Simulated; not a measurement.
# YHSe, space group P-6m2: a relaxation followed by a look at the electronic structure

Computed with an electronic-structure code, Python API.

Input file `yhse.vasp`:
```text
YHSe
1.0
   3.84093134    0.00000000    0.00000000
  -1.92046567    3.32634411    0.00000000
   0.00000000    0.00000000    3.91554956
Y H Se
1 1 1
Direct
   0.00000000    0.00000000    0.00000000
   0.33333333    0.66666667    0.00000000
   0.66666667    0.33333333    0.50000000
```

`pipeline.py`
```python
# -*- coding: utf-8 -*-
"""Relax YHSe, then bands and states at the relaxed cell."""

import dft as az
from ase.io import read
import numpy as np


def count_gap(report):
    # lowest empty less highest filled band, counting bands; zero where they overlap
    return max(report.get("gap_by_band_count_ev") or 0.0, 0.0)


def with_settings(crystal, spacing):
    return (
        crystal.calculation()
        .functional(az.Functional.PBE)
        .pseudopotentials("nc")
        .accuracy("medium")
        .occupations("fixed")
        .mixing("broyden", ndim=12, beta=0.2)
        .scf(extra_bands=8)
        .kpoints(spacing=spacing)
    )

atoms = read("yhse.vasp", format="vasp")
yhse = az.Crystal.from_ase(atoms)

relaxed = with_settings(yhse, 0.45).relax(cell=True, force_tolerance=0.01, max_steps=40).checkpoint(write="relax.run", compress=False).run()
cell = np.asarray(relaxed.lattice.cell_ang)
print("relaxed edges (A):", np.linalg.norm(cell, axis=1).round(4), " volume:", round(abs(np.linalg.det(cell)), 3), "A^3")
for site in relaxed.lattice.sites:
    print(" ", site.symbol, np.round(site.position_frac, 4) + 0.0)

final = az.Crystal.from_checkpoint("relax.run")
result = with_settings(final, 0.34).stress().band_table().density_of_states(energy_step=0.05).run()
rep = result.report
dos = result.density_of_states()
print(f"pressure at the relaxed cell {np.trace(rep['stress_gpa']) / 3:.3f} GPa, gap by band count {count_gap(rep):.3f} eV")
if count_gap(rep) == 0:
    print("states/eV at the Fermi level:", round(float(np.interp(dos.fermi_ev, dos.energies_ev, dos.spin_summed_g_bin_mean_per_ev)), 3))
```

```console
$ python pipeline.py
DeckWarning: basis.ecutwfc = 1170.089609 eV, auto-derived from the records' recommended cutoffs: set by Se (normal level)
relaxed edges (A): [3.8442 3.8442 3.9193]  volume: 50.16 A^3
  Y [0. 0. 0.]
  H [0.3333 0.6667 0.    ]
  Se [0.6667 0.3333 0.5   ]
DeckWarning: crystal.checkpoint: the structure is that of relax.run, a `relax` run, at its step 3: its result, under pbe at a charge of 0 e; 3 atoms read, 0 with a starting moment [...]
pressure at the relaxed cell -0.043 GPa, gap by band count 1.646 eV
```
(Warnings from the package without file and line, shortened.)

The settings weren't tested for convergence. Along an axis with an odd division the mesh misses the point at one half; a gap read on a finite mesh is an upper bound on this functional's gap. This cell is a computed structure, which may not be the phase found in nature. Gaps and levels are Kohn-Sham values on a finite set of k-points, without spin-orbit coupling. Where the second run takes another functional or mesh than the relaxation, its pressure isn't zero; pressure is positive in compression. The computed bands are complete only to about 8.4 eV above the Fermi level; beyond that the density of states is undercounted. Finished in 29 s on 1 thread of Arm Neoverse V1, on a shared host, peak memory 0.46 GiB.

(A comment or docstring line of the script was reworded after the run, the code is as it ran; lines on the test bed's own set-up are left out of the output.)
